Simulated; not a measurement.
# Ba2Cd: response to strain

Ba2Cd is deformed so: zz strain of -1 %. What stress and forces result, by LAPW, PAW and all-electron datasets made for the crystal?

Computed with an electronic-structure code (DFT PBEsol, scalar-relativistic, unless a step's input says otherwise).

### 1 The starting structure

Symmetry: I4/mmm, No. 139, tetragonal system. The conventional cell has a = 4.272 Å, b = 4.272 Å, c = 15.200 Å, α = 90.00°, β = 90.00°, γ = 90.00°. Ba (site symmetry 4mm) is surrounded by 4 Cd at 3.61 Å and 1 Ba at 3.95 Å. Cd (site symmetry 4/mmm) is surrounded by 8 Ba at 3.61 Å.

Coordinates:

```
CELL_PARAMETERS angstrom
-2.13600 2.13600 7.60000
2.13600 -2.13600 7.60000
2.13600 2.13600 -7.60000
ATOMIC_POSITIONS crystal
Ba 0.37000 0.37000 0.00000
Ba 0.63000 0.63000 0.00000
Cd 0.00000 0.00000 0.00000
```

Atoms are numbered in the order of the input: Ba1, Ba2, Cd3.

### 2 After the deformation

Space group I4/mmm before, I4/mmm after.

### 3 Full-potential LAPW

input.yaml reads:

```yaml
crystal:
  lattice:
    - [-2.136, 2.136, 7.524]
    - [2.136, -2.136, 7.524]
    - [2.136, 2.136, -7.524]
  atoms:
    - { symbol: Ba, position: [0.37, 0.37, 0.0] }
    - { symbol: Ba, position: [0.63, 0.63, 0.0] }
    - { symbol: Cd, position: [0.0, 0.0, 0.0] }
kpoints:
  mp_grid: { grid: [14, 14, 14] }
  band_path:
    path:
      - [0.0, 0.0, 0.0]
      - [0.0, 0.0, 0.5]
      - [0.25, 0.25, 0.25]
      - [0.0, 0.5, 0.0]
      - [0.0, 0.0, 0.0]
      - [0.5, 0.5, -0.5]
      - [0.2701486026, 0.7298513974, -0.2701486026]
      - [-0.2701486026, 0.2701486026, 0.2701486026]
      - [0.0, 0.0, 0.0]
    npoints: 5
scf:
  occupations: { method: fermi_dirac, width: 0.05 }
hamiltonian:
  xc: pbesol
  pseudopotentials: { kind: all_electron, lapw: { basis_error: 0.0005 } }
output:
  forces: true
  stress: true
  eigenvalues: true
```

The run is started by

```console
dft run input.yaml --threads 1 --pin off --max-ram 4096MiB --backend cpu --events-out ev --progress --plain --runs-dir out
```

What it wrote:

```text
LAPW: plane waves up to 6.026 Å⁻¹, error target 5.0e-4 eV per atom; small_component_spin mean_spin; Cd in spheres of 1.869 Å, 20 of its electrons in bands, Dirac shells []; Ba in spheres of 1.730 Å, 28 of its electrons in bands, Dirac shells []
Engine: dft
Pseudopotentials: kind: all_electron
Pseudopotential: Ba, LAPW, valence charge 28, Koelling and Harmon's equation, gaussian nucleus
Pseudopotential: Cd, LAPW, valence charge 20, Koelling and Harmon's equation, gaussian nucleus
Functional definition: PBEsol
  exchange = pbesol_x
  correlation = pbesol_c
Crystal: 3 atoms, lattice volume = 137.313 Å³
Basis set: ecut = 138.3717015028422 eV, 487 PW (Γ), FFT grids on a1+a3, a2+a3, a3, exchange–correlation at level 2
Bands: 46, of which v1, the nominal top of the filled ones, is band 38 counted from 1 (37 counted from 0)
Symmetry: 16 space group operations
Space group: I4/mmm (ITA 139), of the structure as read, at distance tolerance 5.2e-5 Å
k-points: 244 of 2744
Non-local potential: Ba, projectors of the file, none
Non-local potential: Cd, projectors of the file, none
Initial density: superposition of atomic densities (chi_scale 0.1, normalization cell, long waves kept (reshape's long-wave potential 0.08 eV rms))
Initial wavefunctions: plane waves of lowest kinetic energy (no species holds an atomic orbital)
Functional: x = pbesol(κ = 0.804, μ = 0.12345679012345678), c = pbesol(β = 0.046)
iter 1 solved again at ethr=6.53e-4 eV; its pass at ethr=1.00e-1 eV (dr2=4.97e-1 eV) is discarded
SCF iter   1: F=—  HF=-594736.723005 eV  |F-HF|=—  |Δ(HF+E_count)|=         —  Δρ=7.12e-3  dr2=4.97e-1  ethr=6.53e-4  ⟨swp⟩=2.7  Hψ=72940  notcnv=0
preconditioner: auto → Kerker (q_TF=auto, 2.472 Å⁻¹)  [metal: Δε(μ)=0.004 eV  Ē_g=11.009 eV  σ=0.050 eV  W_gap=0.02  n_scr=32 (ndim 8)  ℏωp=16.8 eV  f_vac=0.000  D(μ)=3.01/eV (n_scr^D=20)]
SCF iter   2: F=—  HF=-594736.626059 eV  |F-HF|=—  |Δ(HF+E_count)|=   9.69e-2  Δρ=6.83e-3  dr2=6.70e-1  ethr=6.53e-4  ⟨swp⟩=2.1  Hψ=38565  notcnv=0  defer=3
SCF iter   3: F=—  HF=-594736.567529 eV  |F-HF|=—  |Δ(HF+E_count)|=   5.85e-2  Δρ=5.58e-3  dr2=4.43e-1  ethr=6.53e-4  ⟨swp⟩=2.0  Hψ=32727  notcnv=0  defer=1
iter 4 solved again at ethr=3.48e-6 eV; its pass at ethr=5.83e-4 eV (dr2=2.65e-3 eV) is discarded
SCF iter   4: F=—  HF=-594736.503020 eV  |F-HF|=—  |Δ(HF+E_count)|=   6.45e-2  Δρ=5.39e-4  dr2=2.62e-3  ethr=3.48e-6  ⟨swp⟩=3.0  Hψ=60637  notcnv=0
SCF iter   5: F=—  HF=-594736.504594 eV  |F-HF|=—  |Δ(HF+E_count)|=         —  Δρ=4.39e-4  dr2=1.17e-3  ethr=3.45e-6  ⟨swp⟩=2.8  Hψ=37072  notcnv=0  defer=1
the basis was enlarged: its passes take 228.9 KiB over the memory plan, 1 of 1 planned eigensolver slots
SCF iter   6: F=—  HF=-594736.502819 eV  |F-HF|=—  |Δ(HF+E_count)|=   1.77e-3  Δρ=1.26e-4  dr2=9.47e-5  ethr=1.54e-6  ⟨swp⟩=2.1  Hψ=36787  notcnv=0
SCF iter   7: F=—  HF=-594736.502800 eV  |F-HF|=—  |Δ(HF+E_count)|=   1.98e-5  Δρ=9.39e-5  dr2=4.04e-5  ethr=1.25e-7  ⟨swp⟩=2.0  Hψ=36753  notcnv=0
SCF iter   8: F=—  HF=-594736.502795 eV  |F-HF|=—  |Δ(HF+E_count)|=   4.30e-6  Δρ=3.36e-5  dr2=9.59e-6  ethr=5.31e-8  ⟨swp⟩=2.9  Hψ=37199  notcnv=0
SCF iter   9: F=—  HF=-594736.502794 eV  |F-HF|=—  |Δ(HF+E_count)|=   1.36e-6  Δρ=1.08e-5  dr2=3.95e-7  ethr=1.26e-8  ⟨swp⟩=2.0  Hψ=36753  notcnv=0
SCF iter  10: F=—  HF=-594736.502794 eV  |F-HF|=—  |Δ(HF+E_count)|=   1.84e-8  Δρ=6.89e-6  dr2=2.38e-7  ethr=5.20e-10  ⟨swp⟩=2.0  Hψ=36753  notcnv=0
SCF iter  11: F=-594736.502794 eV  HF=-594736.502794 eV  |F-HF|=1.65e-8  |Δ(HF+E_count)|=   3.10e-8  Δρ=2.64e-6  dr2=2.59e-8  ethr=3.14e-10  ⟨swp⟩=2.0  Hψ=36754  notcnv=0
SCF 1 converged in 11 iterations: F = -594736.502794 eV  dr2 = 2.59e-8
the search or the solves at the SCF's close seem to have found levels that the self-consistency loop had missed (the run counts 1). By its estimate they hold under 1e-12 electrons; where the run keeps them, the occupations were computed again with them
NSCF: frozen V_eff on 41 k-points
SCF converged after 11 iterations
Free energy (F): -594736.502794 eV
Harris-Foulkes:  -594736.502794 eV  (|F-HF|=1.65e-8)
Internal energy: -594736.475490 eV  (E = F + TS)
E sigma→0 (E₀):  -594736.489142 eV
Entropy (-TS):   -0.027304 eV (-9.101 meV/atom)
Fermi energy:    9.370268 eV
--- Per-component energies (eV) ---
  E_band       = -4991.616476
  E_kinetic    = 630921.185064
  E_xc         = -14747.760541
  E_electrostatic = -1210909.900014  (all electrons and nuclei)
  E_smearing   = -0.027304  (= −TS)
  E_closure    = 0.000000  (closes the sum)
  E_atoms      = -594730.387490  (free atoms, spherical and without spin; not in F)
  Σ components = -594736.502794   (vs F -594736.502794, Δ=0.00e0)
  Basis errors (estimates in eV, not in F): energy 2.0e-4 per atom: plane waves 1.8e-4 (9.8e-5 summed), levels above the bands 1.8e-33, relativity 4.9e-9, radial functions 2.3e-5, core shells 1.4e-10; eigenvalues (radial functions only) 6.5e-7; not estimated: angular momenta, meshes, grids; target (lapw.basis_error) 5.0e-4; muffin-tin radii Cd 1.869 Å, Ba 1.730 Å
--- Forces (eV/Å), atoms counted from 1 ---
  atom   1  Ba    -0.00000000     0.00000000    -0.01792211
  atom   2  Ba    -0.00000000     0.00000000     0.01792211
  atom   3  Cd     0.00000000    -0.00000000     0.00000000
  max |Σ_I F_I| component: 1.56e-17 eV/Å
--- Stress (GPa, compression-positive) ---
       -0.768436       0.000000       0.000000
        0.000000      -0.768436       0.000000
        0.000000       0.000000      -0.527503
  P = ⅓ Tr σ = -0.6881 GPa (-6.881 kbar)
--- Band table (eV; the first three rows and the last of 244) ---
  k-point 0: bands = ["-228.8303", "-228.8303", "-166.0483", "-166.0483", "-166.0429", "-166.0429", "-166.0429", "-166.0429", "-93.0958", "-74.9743", "-74.9742", "-74.9687", "-74.9687", "-74.9677", "-74.9677", "-74.9677", "-74.9677", "-74.9627", "-74.9627", "-54.1737", "-54.1667", "-54.1667", "-19.2218", "-19.1736", "-4.7453", "-4.2039", "-4.2039", "-4.2037", "-4.2037", "-4.1563", "0.8915", "0.9512", "0.9580", "0.9706", "0.9706", "4.8107", "8.0540", "9.0709", "9.9834", "10.2104", "10.6757", "11.3476", "11.3476", "12.5439", "12.5439", "13.5550"]
  k-point 1: bands = ["-228.8303", "-228.8303", "-166.0483", "-166.0483", "-166.0429", "-166.0429", "-166.0429", "-166.0429", "-93.0958", "-74.9743", "-74.9742", "-74.9687", "-74.9687", "-74.9677", "-74.9677", "-74.9677", "-74.9677", "-74.9627", "-74.9627", "-54.1737", "-54.1667", "-54.1667", "-19.2190", "-19.1716", "-4.7350", "-4.2295", "-4.2227", "-4.2218", "-4.2209", "-4.1528", "0.9007", "0.9529", "0.9575", "0.9642", "0.9695", "4.9159", "8.1982", "8.9685", "10.0637", "10.1598", "10.6984", "11.3641", "11.5004", "12.2823", "12.4083", "13.3749"]
  k-point 2: bands = ["-228.8303", "-228.8303", "-166.0483", "-166.0483", "-166.0429", "-166.0429", "-166.0429", "-166.0429", "-93.0958", "-74.9743", "-74.9742", "-74.9687", "-74.9687", "-74.9677", "-74.9677", "-74.9677", "-74.9677", "-74.9627", "-74.9627", "-54.1737", "-54.1667", "-54.1667", "-19.2112", "-19.1660", "-4.7069", "-4.2974", "-4.2715", "-4.2683", "-4.2677", "-4.1501", "0.9262", "0.9495", "0.9499", "0.9639", "0.9666", "5.2022", "8.5924", "8.7992", "9.9810", "10.2754", "10.7709", "11.4486", "11.4867", "11.8966", "12.1362", "12.9890"]
  k-point 243: bands = ["-228.8303", "-228.8303", "-166.0483", "-166.0483", "-166.0429", "-166.0429", "-166.0429", "-166.0429", "-93.0958", "-74.9743", "-74.9742", "-74.9687", "-74.9687", "-74.9677", "-74.9677", "-74.9677", "-74.9677", "-74.9627", "-74.9627", "-54.1737", "-54.1667", "-54.1667", "-19.2081", "-19.1875", "-4.5921", "-4.3301", "-4.2424", "-4.2424", "-4.1646", "-4.1646", "0.8914", "0.9492", "0.9580", "0.9708", "0.9708", "5.0807", "7.2207", "9.7391", "9.7637", "10.5859", "10.8097", "10.9953", "10.9953", "13.7186", "13.7773", "13.7773"]
```

Run time: 3.8 min. Hardware: 1 thread of Arm Neoverse V1, shared host; peak memory 1.3 GiB.

Result: pressure -0.69 GPa; no gap; largest force 0.018 eV/Å.

### 4 PAW with frozen cores

input.yaml reads:

```yaml
crystal:
  lattice:
    - [-2.136, 2.136, 7.524]
    - [2.136, -2.136, 7.524]
    - [2.136, 2.136, -7.524]
  atoms:
    - { symbol: Ba, position: [0.37, 0.37, 0.0] }
    - { symbol: Ba, position: [0.63, 0.63, 0.0] }
    - { symbol: Cd, position: [0.0, 0.0, 0.0] }
kpoints:
  mp_grid: { grid: [14, 14, 14] }
scf:
  occupations: { method: fermi_dirac, width: 0.05 }
hamiltonian:
  xc: pbesol
  pseudopotentials: { kind: paw }
output:
  forces: true
  stress: true
  eigenvalues: true
  efg: { contact_densities: true }
```

The run is started by

```console
dft run input.yaml --threads 1 --pin off --max-ram 4096MiB --backend cpu --events-out ev --progress --plain --runs-dir out
```

What it wrote:

```text
basis.fft_grid_basis auto: the FFT boxes are laid along the combinations [[1, 0, 1], [0, 1, 1], [0, 0, 1]] of the cell's own vectors, 4.272, 4.272 and 8.108 Å long. The dense box has 30×30×60 points. Along the cell's own vectors, as sized, it would have 60×60×60, 4.00 times as many. Of the 16 symmetry operations that the crystal satisfies within crystal.symmetry.tolerance (time reversal apart; of a slab, those that keep its plane) the dense box along the cell's own vectors carries 16, and the one as laid loses 12 of those. basis.fft_grid_basis: typed keeps the cell's own vectors: state it where this run's energies or levels are differenced outside the engine with another run's, or held beside a run that keeps those vectors.
Cd, Ba: output.efg is read without spin–orbit coupling, which moves field gradients at and beside such atoms by some per cent and up to a factor of two; PAW files take it under magnetization.noncollinear and magnetization.spin_orbit
[... 1 set-up line as earlier in the session ...]
Pseudopotentials: kind: paw
Pseudopotential: Ba, paw, valence charge 10, recommended cutoff 420 eV (normal)
Pseudopotential: Cd, paw, valence charge 20, recommended cutoff 420 eV (normal)
[... 3 set-up lines as earlier in the session ...]
Crystal: 3 atoms, lattice volume = 137.313 Å³
Basis set: ecut = 420 eV, 2657 PW (Γ), FFT grids on a1+a3, a2+a3, a3, exchange–correlation on 60×60×120 points (8 copies of the dense FFT grid, shifted against one another)
Bands: 24, of which v1, the nominal top of the filled ones, is band 20 counted from 1 (19 counted from 0)
[... 2 set-up lines as earlier in the session ...]
k-points: 244 of 2744
Non-local potential: Ba, projectors of the file, l = 0: 3, l = 1: 2, l = 2: 2, l = 3: 2
Non-local potential: Cd, projectors of the file, l = 0: 3, l = 1: 2, l = 2: 2, l = 3: 1
PAW form: soft (Blöchl's): semilocal exchange-correlation on the pseudo side does not see the compensation charge
PAW frozen core: Ba, regenerated for the run's functional, and the local potential with it (the file was generated under x = pbe(κ = 0.804, μ = 0.2195149727645171), c = pbe(β = 0.06672455060314922))
PAW frozen core: Cd, regenerated for the run's functional, and the local potential with it (the file was generated under x = pbe(κ = 0.804, μ = 0.2195149727645171), c = pbe(β = 0.06672455060314922))
PAW one-centre angular grid: Ba, 194 points (default); XC on 64 Gauss nodes
PAW one-centre angular grid: Cd, 590 points (default); XC on 64 Gauss nodes
Initial density: superposition of atomic densities (neutral atoms: chi_scale 0, normalization atom), corrected by the library's trained network
Initial wavefunctions: pseudopotential atomic-orbital guess
[... 1 set-up line as earlier in the session ...]
SCF iter   1: F=—  HF=-19909.959698 eV  |F-HF|=—  |Δ(HF+E_count)|=         —  Δρ=2.41e-3  dr2=9.09e-3  ethr=1.77e-3  ⟨swp⟩=7.2  Hψ=30677  notcnv=0
preconditioner: auto → Kerker (q_TF=auto, 2.221 Å⁻¹)  [metal: Δε(μ)=0.003 eV  Ē_g=10.255 eV  σ=0.050 eV  W_gap=0.01  n_scr=24 (ndim 8)  ℏωp=16.8 eV  f_vac=0.000  D(μ)=3.45/eV (n_scr^D=24)]
SCF iter   2: F=—  HF=-19909.958738 eV  |F-HF|=—  |Δ(HF+E_count)|=   9.60e-4  Δρ=9.35e-4  dr2=2.52e-3  ethr=2.27e-5  ⟨swp⟩=2.1  Hψ=12484  notcnv=0
SCF iter   3: F=—  HF=-19909.958502 eV  |F-HF|=—  |Δ(HF+E_count)|=   2.36e-4  Δρ=3.78e-4  dr2=7.02e-4  ethr=6.31e-6  ⟨swp⟩=1.6  Hψ=6227  notcnv=0
SCF iter   4: F=—  HF=-19909.958407 eV  |F-HF|=—  |Δ(HF+E_count)|=   9.49e-5  Δρ=9.97e-5  dr2=2.50e-5  ethr=1.75e-6  ⟨swp⟩=2.6  Hψ=9814  notcnv=0
SCF iter   5: F=—  HF=-19909.958412 eV  |F-HF|=—  |Δ(HF+E_count)|=   4.75e-6  Δρ=2.92e-5  dr2=9.23e-7  ethr=6.26e-8  ⟨swp⟩=2.0  Hψ=10446  notcnv=0
SCF iter   6: F=-19909.958412 eV  HF=-19909.958412 eV  |F-HF|=3.23e-8  |Δ(HF+E_count)|=   5.92e-9  Δρ=6.21e-6  dr2=8.31e-8  ethr=2.50e-10  ⟨swp⟩=8.3  Hψ=33338  notcnv=0
SCF 1 converged in 6 iterations: F = -19909.958412 eV  dr2 = 8.31e-8
SCF converged after 6 iterations
Free energy (F): -19909.958412 eV
Harris-Foulkes:  -19909.958412 eV  (|F-HF|=3.23e-8)
Internal energy: -19909.931106 eV  (E = F + TS)
E sigma→0 (E₀):  -19909.944759 eV
Entropy (-TS):   -0.027305 eV (-9.102 meV/atom)
Fermi energy:    7.501830 eV
--- Per-component energies (eV) ---
  E_band       = -659.161885
  E_kinetic    = 839.661312
  E_local      = -5634.117035  (includes V_loc(G=0)·N_el)
  E_nonlocal   = 151.077402
  E_hartree    = 2542.434899
  E_xc         = -507.105731
  E_vxc        = -489.545444  (∫ρ·V_xc dr)
  E_paw        = -14293.057230  (= ΣΔE_a)
  E_vpaw       = -611.091030  (= ΣTr[D̂ρ^β])
  E_aug_tail   = 0.000008  (compensation charges beyond the density's cutoff)
  E_ewald      = -3009.469557
  E_core_change = 0.644826  (= ΣΔE_core)
  E_smearing   = -0.027305  (= −TS)
  E_closure    = -0.000000  (closes the sum)
  Σ components = -19909.958412   (vs F -19909.958412, Δ=0.00e0)
--- Forces (eV/Å), atoms counted from 1 ---
  atom   1  Ba     0.00000000    -0.00000000    -0.01817670
  atom   2  Ba    -0.00000000    -0.00000000     0.01817670
  atom   3  Cd     0.00000000    -0.00000000     0.00000000
  max |Σ_I F_I| component: 3.47e-18 eV/Å
--- Stress (GPa, compression-positive) ---
       -0.769108       0.000000       0.000000
        0.000000      -0.769108      -0.000000
        0.000000       0.000000      -0.527421
  P = ⅓ Tr σ = -0.6885 GPa (-6.885 kbar)
--- PAW observables at the nuclei: V_zz in 10²¹ V/m², potentials from the cell's mean, atoms counted from 1 ---
  atom   1  Ba V_zz =    +1.773686   η = 0.0000   by run symmetry: allowed
            electrostatic potential = -9620.783471 V   contact ρ = 2062673.498987 e/Å³
  atom   2  Ba V_zz =    +1.773686   η = 0.0000   by run symmetry: allowed
            electrostatic potential = -9620.783471 V   contact ρ = 2062673.498987 e/Å³
  atom   3  Cd V_zz =    +1.696267   η = 0.0000   by run symmetry: allowed
            electrostatic potential = -7704.281456 V   contact ρ = 1034461.069555 e/Å³
--- Band table (eV; the first three rows and the last of 244) ---
  k-point 0: bands = ["-94.9692", "-56.0459", "-56.0388", "-56.0388", "-21.0907", "-21.0426", "-6.6139", "-6.0721", "-6.0721", "-6.0720", "-6.0720", "-6.0249", "-0.9764", "-0.9168", "-0.9099", "-0.8974", "-0.8974", "2.9420", "6.1854", "7.2026", "8.1151", "8.3419", "8.8073", "9.4795"]
  k-point 1: bands = ["-94.9692", "-56.0459", "-56.0388", "-56.0388", "-21.0879", "-21.0406", "-6.6036", "-6.0978", "-6.0910", "-6.0901", "-6.0892", "-6.0214", "-0.9672", "-0.9151", "-0.9104", "-0.9037", "-0.8985", "3.0471", "6.3296", "7.1002", "8.1954", "8.2913", "8.8300", "9.4959"]
  k-point 2: bands = ["-94.9692", "-56.0459", "-56.0388", "-56.0388", "-21.0801", "-21.0350", "-6.5755", "-6.1657", "-6.1398", "-6.1366", "-6.1360", "-6.0187", "-0.9416", "-0.9184", "-0.9181", "-0.9041", "-0.9014", "3.3335", "6.7238", "6.9309", "8.1126", "8.4071", "8.9025", "9.5802"]
  k-point 243: bands = ["-94.9692", "-56.0459", "-56.0388", "-56.0388", "-21.0771", "-21.0564", "-6.4607", "-6.1988", "-6.1107", "-6.1107", "-6.0329", "-6.0329", "-0.9765", "-0.9188", "-0.9099", "-0.8972", "-0.8972", "3.2118", "5.3524", "7.8706", "7.8953", "8.7177", "8.9410", "9.1271"]
```

Run time: 52 s. Hardware: 1 thread of Arm Neoverse V1, shared host; peak memory 0.84 GiB.

In short: pressure -0.69 GPa; no gap; largest force 0.018 eV/Å; Vzz Ba1 1.77 (η = 0.00), Cd3 1.70 (η = 0.00) (10²¹ V/m²).

(Part 1 of 2 ends here.)
